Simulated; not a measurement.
**InSe: response to strain**

Aim: deform InSe (equal xx and yy strain of -1 %) and compute stress, forces and field gradients with LAPW, PAW and all-electron datasets made for the crystal.

A COD entry behind a cell of this session may itself be a prediction, so a difference from it is no test against experiment.

Program: an electronic-structure code. Level of theory: DFT PBEsol, scalar-relativistic. These are calculated values, not measurements.

## 1. The structure to begin with

The structure is trigonal, space group R3m (No. 160). The conventional cell has a = 4.000 Å, b = 4.000 Å, c = 24.950 Å, α = 90.00°, β = 90.00°, γ = 120.00°. In (site symmetry 3m) has 3 Se at 2.64 Å and 1 In at 2.80 Å as nearest neighbours. Around Se (site symmetry 3m) lie 3 In at 2.64 Å.

As a file:

```
CELL_PARAMETERS angstrom
2.00000 1.15470 8.31667
-2.00000 1.15470 8.31667
0.00000 -2.30940 8.31667
ATOMIC_POSITIONS crystal
In 0.00000 0.00000 0.00000
In 0.11220 0.11220 0.11220
Se 0.61550 0.61550 0.61550
Se 0.83000 0.83000 0.83000
```

Atoms are numbered in the order of the input: In1, In2, Se3, Se4.

## 2. After the deformation

Space group R3m before, R3m after.

## 3. Full-potential LAPW

Input file input.yaml:

```yaml
crystal:
  lattice:
    - [1.9799996538, 1.1431533331, 8.31667]
    - [-1.9799996538, 1.1431533331, 8.31667]
    - [0.0, -2.2863066663, 8.31667]
  atoms:
    - { symbol: In, position: [0.0, 0.0, 0.0] }
    - { symbol: In, position: [0.1122, 0.1122, 0.1122] }
    - { symbol: Se, position: [0.6155, 0.6155, 0.6155] }
    - { symbol: Se, position: [0.83, 0.83, 0.83] }
kpoints:
  mp_grid: { grid: [7, 7, 7] }
  band_path:
    path:
      - [0.0, 0.0, 0.0]
      - [-0.5, -0.5, -0.5]
      - [-0.5, -0.1792622642, -0.8207377358]
      - [-0.1792622642, 0.1792622642, -0.5]
      - [0.0, 0.0, -0.5]
      - [0.0, 0.0, 0.0]
      - [0.0, 0.3396311321, -0.3396311321]
      - [-0.3396311321, 0.0, -0.6603688679]
      - [-0.5, 0.0, -0.5]
    npoints: 5
scf:
  occupations: { method: fermi_dirac, width: 0.01 }
hamiltonian:
  xc: pbesol
  pseudopotentials: { kind: all_electron, lapw: { basis_error: 0.001 } }
output:
  forces: true
  stress: true
  eigenvalues: true
```

Run with:

```sh
> dft run input.yaml --threads 1 --pin off --max-ram 6144MiB --backend cpu --events-out ev --progress --plain --runs-dir out
```

Standard output, shortened:

```text
LAPW: plane waves up to 8.529 Å⁻¹, error target 1.0e-3 eV per atom; small_component_spin mean_spin; Se in spheres of 1.258 Å, 24 of its electrons in bands, Dirac shells []; In in spheres of 1.360 Å, 21 of its electrons in bands, Dirac shells []
[...]
Pseudopotentials: kind: all_electron
Pseudopotential: In, LAPW, valence charge 21, Koelling and Harmon's equation, gaussian nucleus
Pseudopotential: Se, LAPW, valence charge 24, Koelling and Harmon's equation, gaussian nucleus
Functional definition: PBEsol
[...]
Crystal: 4 atoms, lattice volume = 112.946 Å³
Basis set: ecut = 277.15687622741547 eV, 1181 PW (Γ), FFT grids on a1−a3, a2−a3, a3, exchange–correlation at level 2
Bands: 54, of which v1, the nominal top of the filled ones, is band 45 counted from 1 (44 counted from 0)
Symmetry: 6 space group operations
Space group: R3m (ITA 160), of the structure as read, at distance tolerance 4.8e-5 Å
k-points: 44 of 343 (time reversal used)
[...]
SCF iter   1: F=—  HF=-452111.083068 eV  |F-HF|=—  |Δ(HF+E_count)|=         —  Δρ=2.48e-2  dr2=1.40e0  ethr=1.55e-3  ⟨swp⟩=2.0  Hψ=15049  notcnv=0
[...]
the basis was enlarged: its passes take 470.1 KiB over the memory plan, 1 of 1 planned eigensolver slots
[...]
SCF iter  10: F=-452110.648583 eV  HF=-452110.648583 eV  |F-HF|=2.86e-8  |Δ(HF+E_count)|=   4.92e-8  Δρ=3.53e-6  dr2=1.88e-8  ethr=9.73e-11  ⟨swp⟩=3.0  Hψ=7137  notcnv=0
[...]
NSCF: frozen V_eff on 41 k-points
SCF converged after 10 iterations
Free energy (F): -452110.648583 eV
[...]
E sigma→0 (E₀):  -452110.648583 eV
Fermi energy:    9.608647 eV
[...]
--- Forces (eV/Å), atoms counted from 1 ---
  atom   1  In    -0.00000000    -0.00000000     0.32122539
  atom   2  In    -0.00000000     0.00000000    -0.31878820
  atom   3  Se     0.00000000     0.00000000    -0.15886519
  atom   4  Se     0.00000000    -0.00000000     0.15642391
[...]
--- Stress (GPa, compression-positive) ---
        1.840861       0.000000       0.000000
        0.000000       1.840861       0.000000
       -0.000000       0.000000       0.503787
  P = ⅓ Tr σ = 1.3952 GPa (13.952 kbar)
--- Band table (eV; the first three rows and the last of 44) ---
[...]
```

It took 2.3 min on 1 thread of Arm Neoverse V2, shared host; peak memory 0.59 GiB.

Read from it: pressure 1.40 GPa; gap 0.41 eV, direct at T; largest force 0.321 eV/Å.

## 4. PAW on the default files

Input file input.yaml:

```yaml
crystal:
  lattice:
    - [1.9799996538, 1.1431533331, 8.31667]
    - [-1.9799996538, 1.1431533331, 8.31667]
    - [0.0, -2.2863066663, 8.31667]
  atoms:
    - { symbol: In, position: [0.0, 0.0, 0.0] }
    - { symbol: In, position: [0.1122, 0.1122, 0.1122] }
    - { symbol: Se, position: [0.6155, 0.6155, 0.6155] }
    - { symbol: Se, position: [0.83, 0.83, 0.83] }
kpoints:
  mp_grid: { grid: [7, 7, 7] }
scf:
  occupations: { method: fermi_dirac, width: 0.01 }
hamiltonian:
  xc: pbesol
  pseudopotentials: { kind: paw }
output:
  forces: true
  stress: true
  eigenvalues: true
  efg: { contact_densities: true }
  write_density: true
  write_potential: true
  elf: true
  volumetric_format: npy
```

Run with:

```sh
> dft run input.yaml --threads 1 --pin off --max-ram 6144MiB --backend cpu --events-out ev --progress --plain --runs-dir out
```

Standard output:

```text
basis.fft_grid_basis auto: the FFT boxes are laid along the combinations [[1, -1, 0], [0, 1, 0], [0, -1, 1]] of the cell's own vectors, 3.960, 8.625 and 3.960 Å long. The dense box has 27×60×27 points. Along the cell's own vectors, as sized, it would have 60×60×60, 4.94 times as many. Of the 6 symmetry operations that the crystal satisfies within crystal.symmetry.tolerance (time reversal apart; of a slab, those that keep its plane) the dense box along the cell's own vectors carries 6, and the one as laid loses 4 of those. basis.fft_grid_basis: typed keeps the cell's own vectors: state it where this run's energies or levels are differenced outside the engine with another run's, or held beside a run that keeps those vectors. Those combinations have planes normal to reciprocal vector 3, as the cell's own vectors have. Each planar average written beside output.write_density, output.write_potential has a row for each plane of the box: 27. The volumetric files lie along those combinations, not along the cell's own vectors: a cube or XSF file states them, and fields.json those of NumPy files.
In: output.efg is read without spin–orbit coupling, which moves field gradients at and beside such atoms by some per cent and up to a factor of two; PAW files take it under magnetization.noncollinear and magnetization.spin_orbit
Engine: dft
Pseudopotentials: kind: paw
Pseudopotential: In, paw, valence charge 13, recommended cutoff 420 eV (normal)
Pseudopotential: Se, paw, valence charge 16, recommended cutoff 420 eV (normal)
[... 1 set-up line as earlier in the session ...]
  exchange = pbesol_x
  correlation = pbesol_c
Crystal: 4 atoms, lattice volume = 112.946 Å³
Basis set: ecut = 420 eV, 2235 PW (Γ), FFT grids on a1−a2, a2, −a2+a3, exchange–correlation on 54×120×54 points (8 copies of the dense FFT grid, shifted against one another)
Bands: 35, of which v1, the nominal top of the filled ones, is band 29 counted from 1 (28 counted from 0)
[... 2 set-up lines as earlier in the session ...]
k-points: 44 of 343 (time reversal used)
Non-local potential: In, projectors of the file, l = 0: 2, l = 1: 2, l = 2: 2, l = 3: 2
Non-local potential: Se, projectors of the file, l = 0: 2, l = 1: 2, l = 2: 3, l = 3: 1
PAW form: soft (Blöchl's): semilocal exchange-correlation on the pseudo side does not see the compensation charge
PAW frozen core: In, regenerated for the run's functional, and the local potential with it (the file was generated under x = pbe(κ = 0.804, μ = 0.2195149727645171), c = pbe(β = 0.06672455060314922))
PAW frozen core: Se, regenerated for the run's functional, and the local potential with it (the file was generated under x = pbe(κ = 0.804, μ = 0.2195149727645171), c = pbe(β = 0.06672455060314922))
PAW one-centre angular grid: In, 590 points (default); XC on 64 Gauss nodes
PAW one-centre angular grid: Se, 590 points (default); XC on 64 Gauss nodes
Initial density: superposition of atomic densities (neutral atoms: chi_scale 0, normalization atom), corrected by the library's trained network
Initial wavefunctions: pseudopotential atomic-orbital guess
Functional: x = pbesol(κ = 0.804, μ = 0.12345679012345678), c = pbesol(β = 0.046)
SCF iter   1: F=—  HF=-21901.149968 eV  |F-HF|=—  |Δ(HF+E_count)|=         —  Δρ=4.35e-3  dr2=4.67e-2  ethr=1.77e-3  ⟨swp⟩=6.9  Hψ=6724  notcnv=0
preconditioner: auto → Resta (q_TF=auto, 2.441 Å⁻¹)  ε∞=3.4  [insulator: Δε(μ)=0.739 eV  Ē_g=13.958 eV  σ=0.010 eV  W_gap=1.00  n_scr=30 (ndim 8)  ℏωp=21.5 eV  f_vac=0.070  D(μ)=0.00/eV (n_scr^D=0)  ε∞_Penn≈3.4]
SCF iter   2: F=—  HF=-21901.138842 eV  |F-HF|=—  |Δ(HF+E_count)|=   1.11e-2  Δρ=1.50e-3  dr2=2.71e-3  ethr=8.06e-5  ⟨swp⟩=3.0  Hψ=2208  notcnv=0  defer=52
SCF iter   3: F=—  HF=-21901.138470 eV  |F-HF|=—  |Δ(HF+E_count)|=   3.72e-4  Δρ=6.51e-4  dr2=5.78e-4  ethr=4.68e-6  ⟨swp⟩=2.0  Hψ=2536  notcnv=0  defer=52
SCF iter   4: F=—  HF=-21901.138522 eV  |F-HF|=—  |Δ(HF+E_count)|=   5.20e-5  Δρ=1.97e-4  dr2=5.24e-5  ethr=9.96e-7  ⟨swp⟩=2.0  Hψ=2012  notcnv=0  defer=52
SCF iter   5: F=—  HF=-21901.138546 eV  |F-HF|=—  |Δ(HF+E_count)|=   2.39e-5  Δρ=4.56e-5  dr2=3.29e-6  ethr=9.04e-8  ⟨swp⟩=2.0  Hψ=2764  notcnv=0  defer=52
SCF iter   6: F=—  HF=-21901.138546 eV  |F-HF|=—  |Δ(HF+E_count)|=   6.89e-7  Δρ=2.29e-5  dr2=6.20e-7  ethr=5.67e-9  ⟨swp⟩=2.0  Hψ=2764  notcnv=0  defer=52
SCF iter   7: F=-21901.138547 eV  HF=-21901.138547 eV  |F-HF|=1.99e-8  |Δ(HF+E_count)|=   8.45e-7  Δρ=4.67e-6  dr2=2.91e-8  ethr=1.72e-10  ⟨swp⟩=11.6  Hψ=11052  notcnv=0
SCF 1 converged in 7 iterations: F = -21901.138547 eV  dr2 = 2.91e-8
SCF converged after 7 iterations
Free energy (F): -21901.138547 eV
Harris-Foulkes:  -21901.138547 eV  (|F-HF|=1.99e-8)
Internal energy: -21901.138547 eV  (E = F + TS)
E sigma→0 (E₀):  -21901.138547 eV
Fermi energy:    7.825125 eV
--- Per-component energies (eV) ---
  E_band       = -897.536751
  E_kinetic    = 724.574651
  E_local      = -7794.164288  (includes V_loc(G=0)·N_el)
  E_nonlocal   = -448.482065
  E_hartree    = 3593.445829
  E_xc         = -633.620793
  E_vxc        = -395.955997  (∫ρ·V_xc dr)
  E_paw        = -11904.057769  (= ΣΔE_a)
  E_vpaw       = -170.400469  (= ΣTr[D̂ρ^β])
  E_aug_tail   = -0.001149  (compensation charges beyond the density's cutoff)
  E_ewald      = -5441.321667
  E_core_change = 2.488706  (= ΣΔE_core)
  E_smearing   = -0.000000  (= −TS)
  E_closure    = -0.000000  (closes the sum)
  Σ components = -21901.138547   (vs F -21901.138547, Δ=0.00e0)
--- Forces (eV/Å), atoms counted from 1 ---
  atom   1  In     0.00000000    -0.00000000     0.32086219
  atom   2  In     0.00000000     0.00000000    -0.31841400
  atom   3  Se    -0.00000000     0.00000000    -0.15778238
  atom   4  Se    -0.00000000    -0.00000000     0.15534599
  max |Σ_I F_I| component: 1.18e-5 eV/Å
--- Stress (GPa, compression-positive) ---
        1.828448       0.000000       0.000000
        0.000000       1.828448       0.000000
        0.000000       0.000000       0.494037
  P = ⅓ Tr σ = 1.3836 GPa (13.836 kbar)
--- PAW observables at the nuclei: V_zz in 10²¹ V/m², potentials from the cell's mean, atoms counted from 1 ---
  atom   1  In V_zz =   -10.461879   η = 0.0000   by run symmetry: allowed
            electrostatic potential = -7936.229290 V   contact ρ = 1131364.582196 e/Å³
  atom   2  In V_zz =   -10.470885   η = 0.0000   by run symmetry: allowed
            electrostatic potential = -7936.230573 V   contact ρ = 1131364.548892 e/Å³
  atom   3  Se V_zz =    -5.426397   η = 0.0000   by run symmetry: allowed
            electrostatic potential = -4710.157492 V   contact ρ = 262403.531186 e/Å³
  atom   4  Se V_zz =    -5.826442   η = 0.0000   by run symmetry: allowed
            electrostatic potential = -4710.156785 V   contact ρ = 262403.324002 e/Å³
--- Band table (eV; the first three rows and the last of 44) ---
  k-point 0: bands = ["-39.9629", "-39.9629", "-39.9617", "-39.9617", "-39.9381", "-39.9381", "-39.9377", "-39.9377", "-39.9288", "-39.9281", "-7.1785", "-6.9947", "-6.9947", "-6.9158", "-6.9158", "-6.8910", "-6.8910", "-6.7308", "-6.7151", "-6.7151", "-6.1403", "-5.6532", "1.0969", "4.1122", "5.9306", "6.2843", "6.2843", "6.4171", "6.4171", "9.4118", "9.6929", "12.0339", "12.0339", "12.6407", "13.1038"]
  k-point 1: bands = ["-39.9629", "-39.9628", "-39.9617", "-39.9617", "-39.9381", "-39.9381", "-39.9378", "-39.9377", "-39.9287", "-39.9281", "-7.1929", "-7.0754", "-7.0177", "-6.9899", "-6.8998", "-6.8971", "-6.8807", "-6.7594", "-6.7169", "-6.6475", "-5.8859", "-5.4499", "1.2593", "3.7240", "5.0481", "5.8191", "6.0196", "6.1975", "6.4289", "9.7773", "10.4339", "11.2714", "12.2232", "12.2345", "13.1600"]
  k-point 2: bands = ["-39.9629", "-39.9627", "-39.9617", "-39.9615", "-39.9381", "-39.9381", "-39.9378", "-39.9377", "-39.9287", "-39.9280", "-7.2895", "-7.1689", "-7.1107", "-6.9859", "-6.9111", "-6.8644", "-6.8505", "-6.7766", "-6.7201", "-6.5868", "-5.3357", "-4.9895", "1.4833", "2.7507", "3.7291", "5.4896", "5.5460", "5.7339", "6.4796", "9.3036", "9.7385", "11.3946", "11.8909", "12.4295", "14.0796"]
  k-point 43: bands = ["-39.9629", "-39.9628", "-39.9617", "-39.9617", "-39.9381", "-39.9381", "-39.9378", "-39.9377", "-39.9287", "-39.9281", "-7.1881", "-7.0641", "-7.0366", "-6.9902", "-6.8996", "-6.8971", "-6.8807", "-6.7652", "-6.7167", "-6.6475", "-5.7461", "-5.5996", "1.5776", "3.1740", "5.1526", "5.3534", "5.9445", "6.2837", "7.4446", "9.1282", "10.4634", "11.3281", "12.1090", "12.3728", "13.6792"]
```

It took 21 s on 1 thread of Arm Neoverse V2, shared host; peak memory 0.46 GiB.

In short: pressure 1.38 GPa; gap on the k mesh 0.75 eV (an odd mesh misses the zone boundary); largest force 0.321 eV/Å; Vzz In1 -10.46 (η = 0.00), In2 -10.47 (η = 0.00), Se3 -5.43 (η = 0.00), Se4 -5.83 (η = 0.00) (10²¹ V/m²).

The fields are shown in the conventional cell of this run's space group, carried over from its grid by interpolation.

Density in a lattice plane of the grid's cell (edges 3.96 and 24.95 Å, at 0.000 of the third edge), which holds In and Se.

Values in e/Å³, 12 rows by 6 columns:
```
 0.03  0.04  0.09  0.14  0.09  0.04
40.91  2.36  0.23  0.07  0.23  2.38
 0.04  0.05  0.09  0.14  0.10  0.05
 0.24  0.20  0.18  0.26  0.18  0.20
 1.20  0.47  0.09  0.03  0.09  0.47
 0.02  0.06  0.22  0.40  0.22  0.06
 0.02  0.04  0.09  0.15  0.09  0.04
 0.03  0.06  0.18  0.33  0.18  0.06
 0.01  0.03  0.09  0.15  0.09  0.03
 0.12  0.13  0.22  0.32  0.21  0.13
 2.07  0.61  0.10  0.04  0.10  0.61
13.04  2.69  0.19  0.10  0.19  2.69
```
Columns run along the first of these edges and rows up along the second, over one cell in 6 and 12 even steps from the bottom left corner. Atoms in the plane (fractional): In at (0.00, 0.00), In at (1.00, 0.11), Se at (1.00, 0.62), Se at (1.00, 0.83).

ELF in the same plane.

Values, 12 rows by 6 columns:
```
0.03 0.06 0.37 0.63 0.37 0.06
0.12 0.73 0.59 0.10 0.59 0.73
0.10 0.12 0.25 0.31 0.25 0.12
0.58 0.51 0.23 0.22 0.23 0.51
0.86 0.82 0.37 0.03 0.38 0.82
0.02 0.12 0.60 0.75 0.60 0.12
0.02 0.09 0.25 0.27 0.25 0.09
0.03 0.11 0.22 0.21 0.22 0.11
0.01 0.06 0.37 0.56 0.37 0.06
0.16 0.22 0.60 0.69 0.60 0.22
0.20 0.28 0.25 0.07 0.25 0.28
0.00 0.17 0.23 0.29 0.23 0.17
```
Columns run along the first of these edges and rows up along the second, over one cell in 6 and 12 even steps from the bottom left corner. Atoms in the plane (fractional): In at (0.00, 0.00), In at (1.00, 0.11), Se at (1.00, 0.62), Se at (1.00, 0.83).

Both are smooth fields of the valence electrons: close to the nuclei they are not physical.

Maxima of ELF outside the ion cores: 0.87 beside Se, off the lines to its neighbours, 0.9 Å from Se; 0.81 on the Se–In line, 0.8 Å from Se; 0.59 between the atoms, 1.5 Å from In.

(Continued in part 2 of 2.)
